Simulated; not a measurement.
# CH5FSSi: a spread of methods and bases, part 2 of 2

Gaussian basis; the settings change from run to run. Earlier steps stand in the parts before.

### Step 9. B97M-V/def2-TZVPD

Set apart from the defaults: atoms shaken by 0.08 Å, a point charge of 1.00 e beside it.

Contents of in.yaml:

```yaml
crystal:
  periodic: [false, false, false]
  atoms:
    - {symbol: F, position_ang: [-1.308986, 1.116604, -1.273076]}
    - {symbol: Si, position_ang: [0.332228, 0.884549, -0.659403]}
    - {symbol: C, position_ang: [0.380514, -0.715261, 0.234432]}
    - {symbol: S, position_ang: [-0.942288, -0.850408, 1.781867]}
    - {symbol: H, position_ang: [1.199689, 0.816569, -1.723211]}
    - {symbol: H, position_ang: [0.694591, 1.830895, 0.291386]}
    - {symbol: H, position_ang: [1.277818, -0.968169, 0.900840]}
    - {symbol: H, position_ang: [0.266085, -1.788585, -0.369634]}
    - {symbol: H, position_ang: [-1.959031, -0.362623, 0.866271]}
basis:
  gaussian: {orbitals: def2-TZVPD, point_charges: [{charge: 1.00, position_ang: [5.628, -0.088, 0.344]}]}
hamiltonian: {xc: {name: B97M-V}}
output: {forces: true}
```

Run with:

```bash
$ dft run in.yaml --threads 2 --pin off --events-out ev --progress --plain --max-ram 4352MiB
```

Log:

```text
Functional definition: B97M-V
  name "B97M-V"
  cite "Mardirossian & Head-Gordon, J. Chem. Phys. 142, 074111 (2015) doi:10.1063/1.4907719"
  cite "Becke, J. Chem. Phys. 107, 8554 (1997) doi:10.1063/1.475007"
  cite "Vydrov & Van Voorhis, J. Chem. Phys. 133, 244103 (2010) doi:10.1063/1.3521275"
  # Of w^i u^j: cxij and so on, Table III.
  parameter cx00 = 1.000
  parameter cx01 = 1.308
  parameter cx02 = 1.901
  parameter cx10 = 0.416
  parameter cx11 = 3.070
  parameter css00 = 1.000
  parameter css02 = -1.855
  parameter css10 = -5.668
  parameter css32 = -20.497
  parameter css42 = -20.364
  parameter cos00 = 1.000
  parameter cos01 = 1.573
  parameter cos03 = -6.298
  parameter cos10 = 2.535
  parameter cos32 = -6.427
  parameter b = 6.0
  parameter c = 0.01
  gx(w, u) = cx00 + cx01*u + cx02*u^2 + (cx10 + cx11*u)*w
  gss(w, u) = css00 + css02*u^2 + css10*w + (css32*w^3 + css42*w^4)*u^2
  gos(w, u) = cos00 + cos01*u + cos03*u^3 + cos10*w + cos32*w^3*u^2
  exchange = spin_sum(e_x_unif_s*gx(b97_w, b97_u_x))
  correlation = spin_sum(e_c_pw_mod_same_spin*gss(b97_w, b97_u_same))
      + integral(e_c_pw_mod_opposite_spin*gos(b97_w_opposite, b97_u_opposite)) + vv10(b, c)
1194 factors; their error is unknown
mean field evaluation 1: about -22538.5311 eV, gradient 5.4e1 eV
mean field evaluation 2: about -22524.2502 eV, gradient 9.1e1 eV
mean field evaluation 4: about -22544.8897 eV, gradient 5.6e0 eV
mean field evaluation 8: about -22544.9697 eV, gradient 2.1e-1 eV
mean field evaluation 16: about -22544.9509 eV, gradient 3.5e-4 eV
mean field -22544.95094098 eV, -828.5116655643 hartree, gradient 2.1e-5 eV, S^2 0.000000; 0 other end points of the search recorded, 0 dependent functions left out
the calculation of the forces begins
reference -22544.95103290 eV, -828.5116689423 hartree; 25, 25 occupied and 186, 186 virtual orbitals, 1194 factors
Total energy: -22544.95103290 eV, -828.5116689423 hartree
Atom 0 at    -1.308986     1.116604    -1.273076 Å, force     3.690020    -0.425597     1.397720 eV/Å
Atom 1 at     0.332228     0.884549    -0.659403 Å, force    -5.166123    -1.053939    -0.296710 eV/Å
Atom 2 at     0.380514    -0.715261     0.234432 Å, force    -0.259680    -4.673890     1.859071 eV/Å
Atom 3 at    -0.942288    -0.850408     1.781867 Å, force    -0.392766     1.308841    -3.762458 eV/Å
Atom 4 at     1.199689     0.816569    -1.723211 Å, force     1.342915     0.087979    -1.921530 eV/Å
Atom 5 at     0.694591     1.830895     0.291386 Å, force     0.277349     1.589834     0.997217 eV/Å
Atom 6 at     1.277818    -0.968169     0.900840 Å, force    -0.749582     0.889456    -1.263215 eV/Å
Atom 7 at     0.266085    -1.788585    -0.369634 Å, force     0.029226     3.067611     1.260564 eV/Å
Atom 8 at    -1.959031    -0.362623     0.866271 Å, force     1.202801    -0.790786     1.724830 eV/Å
Dipole moment:     0.192426    -0.064351    -0.062523 e Å
```

Run time: 11 s. Hardware: 2 threads of AMD EPYC 7B13, shared host.

Largest force 5.281 eV/Å, dipole 1.02 D.

### Step 10. B2GP-PLYP/cc-pVDZ

Contents of in.yaml:

```yaml
crystal:
  periodic: [false, false, false]
  atoms:
    - {symbol: F, position_ang: [-1.203907, 1.022430, -1.148285]}
    - {symbol: Si, position_ang: [0.301773, 0.796958, -0.644083]}
    - {symbol: C, position_ang: [0.354558, -0.800079, 0.313177]}
    - {symbol: S, position_ang: [-0.845352, -0.782725, 1.674046]}
    - {symbol: H, position_ang: [1.162348, 0.735270, -1.852960]}
    - {symbol: H, position_ang: [0.674307, 1.937998, 0.222409]}
    - {symbol: H, position_ang: [1.336708, -0.892829, 0.786278]}
    - {symbol: H, position_ang: [0.215362, -1.677870, -0.321930]}
    - {symbol: H, position_ang: [-1.907295, -0.385652, 0.954349]}
basis:
  gaussian: {orbitals: cc-pVDZ}
hamiltonian: {xc: {name: B2GP-PLYP}}
output: {forces: true}
```

Launched as before.

Log:

```text
Functional definition: B2GP-PLYP
  name "B2GP-PLYP"
  cite "Karton, Tarnopolsky, Lamère, Schatz & Martin, J. Phys. Chem. A 112, 12868 (2008) doi:10.1021/jp801805p"
  cite "Becke, Phys. Rev. A 38, 3098 (1988) doi:10.1103/PhysRevA.38.3098"
  cite "Lee, Yang & Parr, Phys. Rev. B 37, 785 (1988) doi:10.1103/PhysRevB.37.785"
  parameter a = 0.65
  parameter c = 0.36
  exchange = (1 - a)*b88_x + a*exact_x
  correlation = (1 - c)*lyp_c + c*(mp2_os + mp2_ss)
854 factors; integrals over basis functions are off by at most 1.1e-3 eV
mean field evaluation 1: about -22527.5046 eV, gradient 3.1e1 eV
mean field evaluation 2: about -22527.5592 eV, gradient 3.1e1 eV
mean field evaluation 4: about -22529.5239 eV, gradient 2.3e0 eV
mean field evaluation 8: about -22529.5394 eV, gradient 4.1e-2 eV
mean field evaluation 16: about -22529.5394 eV, gradient 7.2e-6 eV
mean field -22529.53941261 eV, -827.9453023431 hartree, gradient 7.2e-6 eV, S^2 0.000000; 0 other end points of the search recorded, 0 dependent functions left out
12 core orbitals not correlated: weight in the atoms' cores, before any rotation towards them, 1.000 or more for the frozen orbitals, at most 0.000 for the correlated occupied ones
reference -22529.53952848 eV, -827.9453066012 hartree; 13, 13 occupied and 64, 64 virtual orbitals, 854 factors
second order -17.67642526 eV of doubles, -0.00000000 eV of singles
the calculation of the forces begins
Total energy: -22535.90304157 eV, -828.1791613941 hartree
Atom 0 at    -1.203907     1.022430    -1.148285 Å, force    -1.667704     0.232821    -0.524969 eV/Å
Atom 1 at     0.301773     0.796958    -0.644083 Å, force     1.644528     0.026980     0.314660 eV/Å
Atom 2 at     0.354558    -0.800079     0.313177 Å, force     0.084096    -0.023484    -0.097902 eV/Å
Atom 3 at    -0.845352    -0.782725     1.674046 Å, force    -0.161068    -0.085369     0.520838 eV/Å
Atom 4 at     1.162348     0.735270    -1.852960 Å, force     0.034811    -0.004345    -0.032086 eV/Å
Atom 5 at     0.674307     1.937998     0.222409 Å, force     0.015031     0.029058     0.030067 eV/Å
Atom 6 at     1.336708    -0.892829     0.786278 Å, force     0.218184    -0.033422     0.094562 eV/Å
Atom 7 at     0.215362    -1.677870    -0.321930 Å, force    -0.021166    -0.196234    -0.166636 eV/Å
Atom 8 at    -1.907295    -0.385652     0.954349 Å, force    -0.146712     0.053995    -0.138534 eV/Å
Dipole moment:     0.287799    -0.095108    -0.119466 e Å
```

Run time: 4 s. Hardware: 2 threads of AMD EPYC 7B13, shared host.

Largest force 1.764 eV/Å, dipole 1.56 D.

### Step 11. The runs in one table

```
                 level  charge  multiplicity              geometry  functions  energy (eV)     time
  wB97M-V/ANO-RCC-VTZP       0             1                scaled        198   -22590.953  2.3 min
  PBE-QIDH/aug-cc-pVTZ       0             1                shaken        307   -22536.442  2.1 min
   B2GP-PLYP/6-31++G**      -1             2               relaxed        114   -22534.402     81 s
CAM-B3LYP/x2c-TZVPPall       0             1               relaxed        216   -22600.823      8 s
        wB97M-V/STO-3G       0             1               relaxed         33   -22286.497    3.5 s
            PBE/6-31G*       0             3                shaken         78   -22527.603      6 s
      wB97/aug-pcseg-2       0             1               relaxed        307   -22551.916     10 s
     B97M-V/def2-TZVPD       0             1  shaken, point charge        211   -22544.951     11 s
     B2GP-PLYP/cc-pVDZ       0             1               relaxed         89   -22535.903      4 s
```

### Step 12. Outcome

The summary covers parts 1 to 2.

```
                                         quantity                          value
                                             runs                              9
                                         quickest          wB97M-V/STO-3G, 3.5 s
                                          slowest  wB97M-V/ANO-RCC-VTZP, 2.3 min
spread of total energies, same state and geometry                       314.3 eV
                  dipole, same state and geometry                 0.94 to 1.62 D
```

**Reading.** wB97M-V/ANO-RCC-VTZP took 38 times as long as wB97M-V/STO-3G. The jobs differ in tasks and options as well as level. Total energies at one charge and spin differ by 314 eV between levels, so only differences within one level mean anything. Some of these runs are scalar-relativistic and others not, which shifts the totals of all-electron atoms past neon by eV; core potentials, where a basis has them, take the core out of the total altogether. At the PBE0-D4/def2-TZVP geometry and in the same state, runs without warnings or point charges leave forces up to 2.02 eV/Å (wB97M-V/STO-3G). At that geometry and state the dipole changes by 72 % between the lowest and highest value.
